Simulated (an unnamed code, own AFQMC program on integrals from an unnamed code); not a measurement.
**Ge₂PH (singlet): AFQMC on the coupled-cluster ladder, cc-pVDZ**

How near does AFQMC come to the top of the ladder for Ge₂PH (singlet)?

Program: unnamed code, Gaussian basis, and an in-house AFQMC program on its integrals; all values are calculated. Level of theory: cc-pVDZ, frozen cores. These are calculated values, not measurements.

Plan: PBE (unrestricted); r2SCAN (unrestricted); PBE0 (unrestricted); B3LYP (unrestricted); wB97M-V (unrestricted); B2PLYP (unrestricted); CCSD(T) on RHF; CCSDT(Q) on RHF; CCSD(T) on RHF; Phaseless AFQMC, single-determinant trial on RHF; Free-projection AFQMC, CISD trial on RHF; UHF.

1 further run of the same task is left out (it didn't finish).

### Step 1. The geometry

The geometry is a PBE0/def2-TZVP stationary point (not a proven minimum). No spin-orbit coupling is included. The filled d shell of Ge may be among the frozen orbitals whatever the setting's name suggests; the logs give the count.

4 atoms, charge 0, spin multiplicity 1.

Atoms are counted from 1 here; the program's logs count them from 0.

Bond lengths: Ge1–P2 2.301 Å, Ge1–Ge3 2.387 Å, P2–Ge3 2.211 Å, Ge3–H4 1.541 Å. Angles: P2–Ge1–Ge3 56.2°, Ge1–P2–Ge3 63.8°, Ge1–Ge3–P2 59.9°, Ge1–Ge3–H4 175.7°, P2–Ge3–H4 115.8°.

### Step 2. PBE (unrestricted)

Input file in.yaml:

```yaml
crystal:
  periodic: [false, false, false]
  atoms:
    - {symbol: Ge, position_ang: [0.000000, -0.305203, 1.231854]}
    - {symbol: P, position_ang: [0.000000, 1.576501, -0.092803]}
    - {symbol: Ge, position_ang: [0.000000, -0.363064, -1.154908]}
    - {symbol: H, position_ang: [0.000000, -0.284974, -2.693505]}
basis:
  gaussian: {orbitals: cc-pVDZ}
magnetization: {spin_polarized: true, initial_magnetization: 0}
hamiltonian: {xc: {name: PBE}}
output: {orbitals: {seedname: orbitals}}
```

The run is started by

```
$ dft run in.yaml --threads 1 --pin off --events-out ev --progress --plain --max-ram 1843MiB
```

The program printed:

```text
Functional definition: PBE
  name "PBE"
  cite "Perdew, Burke & Ernzerhof, Phys. Rev. Lett. 77, 3865 (1996) doi:10.1103/PhysRevLett.77.3865"
  parent pbe
  parameter kappa = 0.804
  parameter beta = 0.06672455060314922
  exchange = pbe_x(kappa = kappa, mu = beta*pi^2/3)
  correlation = pbe_c(beta = beta)
892 factors; integrals over basis functions are off by at most 1.1e-3 eV
mean field evaluation 1: about -122316.4551 eV, gradient 1.5e1 eV
mean field evaluation 2: about -122307.5448 eV, gradient 3.4e1 eV
mean field evaluation 4: about -122318.1548 eV, gradient 2.0e0 eV
mean field evaluation 8: about -122318.1810 eV, gradient 1.3e-1 eV
mean field -122318.18122439 eV, -4495.1102497554 hartree, gradient 8.3e-5 eV, S^2 0.000000; 0 other end points of the search recorded, 0 dependent functions left out
reference -122318.18125473 eV, -4495.1102508703 hartree; 40, 40 occupied and 37, 37 virtual orbitals, 892 factors
Total energy: -122318.18125473 eV, -4495.1102508703 hartree
```

It took 1.4 s on 1 thread of AMD EPYC 9R45 (Zen 5), shared host.

From the report: ⟨S²⟩ of the determinant 0.000 (pure singlet: 0.00).

### Step 3. r2SCAN (unrestricted)

Edit in.yaml of step 2 so:

```diff
@@ -10,3 +10,2 @@
 magnetization: {spin_polarized: true, initial_magnetization: 0}
-hamiltonian: {xc: {name: PBE}}
-output: {orbitals: {seedname: orbitals}}
+hamiltonian: {xc: {name: r2SCAN}}
```

Launched as before.

The program printed:

```text
Functional definition: r2SCAN
  name "r2SCAN"
  cite "Furness, Kaplan, Ning, Perdew & Sun, J. Phys. Chem. Lett. 11, 8208 (2020) doi:10.1021/acs.jpclett.0c02405"
  cite "Furness, Kaplan, Ning, Perdew & Sun, J. Phys. Chem. Lett. 11, 9248 (2020) doi:10.1021/acs.jpclett.0c03077"
  parent r2scan
  parameter k0 = 0.174
  parameter k1 = 0.065
  parameter a1 = 4.9479
  exchange = r2scan_x(k0 = k0, k1 = k1, a1 = a1)
  correlation = r2scan_c
892 factors; integrals over basis functions are off by at most 1.1e-3 eV
mean field evaluation 1: about -122336.8361 eV, gradient 1.3e1 eV
mean field evaluation 2: about -122331.9767 eV, gradient 2.6e1 eV
mean field evaluation 4: about -122338.0079 eV, gradient 1.3e0 eV
mean field evaluation 8: about -122338.0203 eV, gradient 6.2e-2 eV
mean field evaluation 16: about -122338.0203 eV, gradient 1.1e-5 eV
mean field -122338.02031055 eV, -4495.8393227241 hartree, gradient 1.1e-5 eV, S^2 0.000000; 1 other end points of the search recorded, 0 dependent functions left out
reference -122338.02032055 eV, -4495.8393230919 hartree; 40, 40 occupied and 37, 37 virtual orbitals, 892 factors
Total energy: -122338.02032055 eV, -4495.8393230919 hartree
```

Run time: 3.2 s. Hardware: 1 thread of AMD EPYC 9R45 (Zen 5), shared host.

From the report: ⟨S²⟩ of the determinant 0.000 (pure singlet: 0.00).

### Step 4. PBE0 (unrestricted)

Edit in.yaml of step 3 so:

```diff
@@ -10,2 +10,3 @@
 magnetization: {spin_polarized: true, initial_magnetization: 0}
-hamiltonian: {xc: {name: r2SCAN}}
+hamiltonian: {xc: {name: PBE0}}
+output: {orbitals: {seedname: orbitals}}
```

The command is unchanged.

The program printed:

```text
Functional definition: PBE0
  name "PBE0"
  cite "Adamo & Barone, J. Chem. Phys. 110, 6158 (1999) doi:10.1063/1.478522"
  cite "Perdew, Burke & Ernzerhof, Phys. Rev. Lett. 77, 3865 (1996) doi:10.1103/PhysRevLett.77.3865"
  parent pbe
  parameter a = 0.25
  parameter kappa = 0.804
  parameter beta = 0.06672455060314922
  exchange = (1 - a)*pbe_x(kappa = kappa, mu = beta*pi^2/3) + a*exact_x
  correlation = pbe_c(beta = beta)
892 factors; integrals over basis functions are off by at most 1.1e-3 eV
mean field evaluation 1: about -122320.5295 eV, gradient 1.2e1 eV
mean field evaluation 2: about -122317.7384 eV, gradient 2.2e1 eV
mean field evaluation 4: about -122321.6431 eV, gradient 8.9e-1 eV
mean field evaluation 8: about -122321.6646 eV, gradient 1.5e-1 eV
mean field evaluation 16: about -122321.6648 eV, gradient 2.0e-5 eV
mean field -122321.66480689 eV, -4495.2382690509 hartree, gradient 2.0e-5 eV, S^2 0.000000; 1 other end points of the search recorded, 0 dependent functions left out
reference -122321.66482966 eV, -4495.2382698876 hartree; 40, 40 occupied and 37, 37 virtual orbitals, 892 factors
Total energy: -122321.66482966 eV, -4495.2382698876 hartree
```

Wall time 2.2 s (1 thread of AMD EPYC 9R45 (Zen 5), shared host); peak memory 0.27 GiB.

From the report: ⟨S²⟩ of the determinant 0.000 (pure singlet: 0.00).

### Step 5. B3LYP (unrestricted)

Edit in.yaml of step 4 so:

```diff
@@ -10,3 +10,2 @@
 magnetization: {spin_polarized: true, initial_magnetization: 0}
-hamiltonian: {xc: {name: PBE0}}
-output: {orbitals: {seedname: orbitals}}
+hamiltonian: {xc: {name: B3LYP}}
```

The command is unchanged.

The program printed, shortened:

```text
Functional definition: B3LYP
  name "B3LYP"
  cite "Stephens, Devlin, Chabalowski & Frisch, J. Phys. Chem. 98, 11623 (1994) doi:10.1021/j100096a001"
  cite "Becke, Phys. Rev. A 38, 3098 (1988) doi:10.1103/PhysRevA.38.3098"
  cite "Lee, Yang & Parr, Phys. Rev. B 37, 785 (1988) doi:10.1103/PhysRevB.37.785"
  cite "Vosko, Wilk & Nusair, Can. J. Phys. 58, 1200 (1980) doi:10.1139/p80-159"
[...]
892 factors; integrals over basis functions are off by at most 1.1e-3 eV
[...]
mean field -122342.25339904 eV, -4495.9948858569 hartree, gradient 3.7e-5 eV, S^2 0.000000; 0 other end points of the search recorded, 0 dependent functions left out
reference -122342.25361803 eV, -4495.9948939047 hartree; 40, 40 occupied and 37, 37 virtual orbitals, 892 factors
Total energy: -122342.25361803 eV, -4495.9948939047 hartree
```

It took 1.9 s on 1 thread of AMD EPYC 9R45 (Zen 5), shared host; peak memory 0.27 GiB.

From the report: ⟨S²⟩ of the determinant 0.000 (pure singlet: 0.00).

### Step 6. wB97M-V (unrestricted)

Edit in.yaml of step 5 so:

```diff
@@ -10,2 +10,3 @@
 magnetization: {spin_polarized: true, initial_magnetization: 0}
-hamiltonian: {xc: {name: B3LYP}}
+hamiltonian: {xc: {name: wB97M-V}}
+output: {orbitals: {seedname: orbitals}}
```

Same command.

The program printed, shortened:

```text
Functional definition: wB97M-V
  name "wB97M-V"
  cite "Mardirossian & Head-Gordon, J. Chem. Phys. 144, 214110 (2016) doi:10.1063/1.4952647"
  cite "Becke, J. Chem. Phys. 107, 8554 (1997) doi:10.1063/1.475007"
  cite "Vydrov & Van Voorhis, J. Chem. Phys. 133, 244103 (2010) doi:10.1063/1.3521275"
  # Of w^i u^j: cxij and so on, Table III.
[...]
  gx(w, u) = 1 - cx + cx01*u + cx10*w
  gss(w, u) = css00 + css04*u^4 + css10*w + css20*w^2 + css43*w^4*u^3
  gos(w, u) = cos00 + cos10*w + (cos20 + cos21*u)*w^2 + (cos60 + cos61*u)*w^6
[...]
      + integral(e_c_pw_mod_opposite_spin*gos(b97_w_opposite, b97_u_opposite)) + vv10(b, c)
892 factors; integrals over basis functions are off by at most 1.1e-3 eV
229 factors; integrals over basis functions are off by at most 4.6e-6 eV
[...]
mean field -122332.56832579 eV, -4495.6389659796 hartree, gradient 3.2e-5 eV, S^2 0.000000; 0 other end points of the search recorded, 0 dependent functions left out
reference -122332.56836027 eV, -4495.6389672470 hartree; 40, 40 occupied and 37, 37 virtual orbitals, 892 factors
Total energy: -122332.56836027 eV, -4495.6389672470 hartree
```

Run time: 7.5 s. Hardware: 1 thread of AMD EPYC 9R45 (Zen 5), shared host; peak memory 0.44 GiB.

From the report: ⟨S²⟩ of the determinant 0.000 (pure singlet: 0.00).

### Step 7. B2PLYP (unrestricted)

Edit in.yaml of step 6 so:

```diff
@@ -10,3 +10,3 @@
 magnetization: {spin_polarized: true, initial_magnetization: 0}
-hamiltonian: {xc: {name: wB97M-V}}
-output: {orbitals: {seedname: orbitals}}
+hamiltonian: {xc: {name: B2PLYP}}
+correlation: {electrons: outside_noble_gas}
```

The command is unchanged.

The program printed, shortened:

```text
Functional definition: B2PLYP
  name "B2PLYP"
  cite "Grimme, J. Chem. Phys. 124, 034108 (2006) doi:10.1063/1.2148954"
  cite "Becke, Phys. Rev. A 38, 3098 (1988) doi:10.1103/PhysRevA.38.3098"
  cite "Lee, Yang & Parr, Phys. Rev. B 37, 785 (1988) doi:10.1103/PhysRevB.37.785"
[...]
892 factors; integrals over basis functions are off by at most 1.1e-3 eV
[...]
mean field -122310.36215303 eV, -4494.8229041826 hartree, gradient 9.6e-6 eV, S^2 0.000000; 2 other end points of the search recorded, 0 dependent functions left out
33 core orbitals not correlated: weight in the atoms' cores, before any rotation towards them, 0.999 or more for the frozen orbitals, at most 0.001 for the correlated occupied ones
reference -122310.36229247 eV, -4494.8229093071 hartree; 7, 7 occupied and 37, 37 virtual orbitals, 892 factors
second order -9.85736078 eV of doubles, -0.00000000 eV of singles
Total energy: -122313.02377988 eV, -4494.9207171654 hartree
```

It took 2.6 s on 1 thread of AMD EPYC 9R45 (Zen 5), shared host; peak memory 0.29 GiB.

From the report: ⟨S²⟩ of the determinant 0.000 (pure singlet: 0.00).

### Step 8. CCSD(T) on RHF

Edit in.yaml of step 7 so:

```diff
@@ -9,4 +9,3 @@
   gaussian: {orbitals: cc-pVDZ}
-magnetization: {spin_polarized: true, initial_magnetization: 0}
-hamiltonian: {xc: {name: B2PLYP}}
-correlation: {electrons: outside_noble_gas}
+magnetization: {spin_polarized: false}
+correlation: {method: ccsd_t, electrons: outside_noble_gas, hamiltonian_folder: ham}
```

Same command.

The program printed, shortened:

```text
Functional definition: HF
  name "HF"
  cite "Fock, Z. Phys. 61, 126 (1930) doi:10.1007/BF01340294"
  parent pbe
[...]
892 factors; integrals over basis functions are off by at most 1.1e-3 eV
[...]
mean field -122232.62819663 eV, -4491.9662339749 hartree, gradient 2.7e-6 eV, S^2 0.000000; 3 other end points of the search recorded, 0 dependent functions left out
determinant -122232.62819663 eV, -4491.9662339749 hartree, with singles and doubles -122240.92133680 eV, -4492.2710012549 hartree
determinant -122226.63929363 eV, -4491.7461458490 hartree, with singles and doubles -122235.14267052 eV, -4492.0586391861 hartree
33 core orbitals not correlated: weight in the atoms' cores, before any rotation towards them, 0.999 or more for the frozen orbitals, at most 0.001 for the correlated occupied ones
reference -122232.62819663 eV, -4491.9662339749 hartree; 7, 7 occupied and 37, 37 virtual orbitals, 892 factors
second order -7.51873168 eV of doubles, -0.00000000 eV of singles
cycle   1  -8.29284808 eV  change    2.9e-4 eV  update   7.1e-4
[...]
cycle   6  -8.29283203 eV  change   -1.1e-5 eV  update   7.5e-6
perturbative correction -0.47453465 eV, -0.0174388267 hartree
Total energy: -122241.39556331 eV, -4492.2884287576 hartree
```

Run time: 2.6 s. Hardware: 1 thread of AMD EPYC 9R45 (Zen 5), shared host.

From the report: correlation -8.7674 eV; T1 0.018; largest double amplitude 0.10.

This run also writes the integrals to the folder ham.

(Part 1 of 2 ends here.)
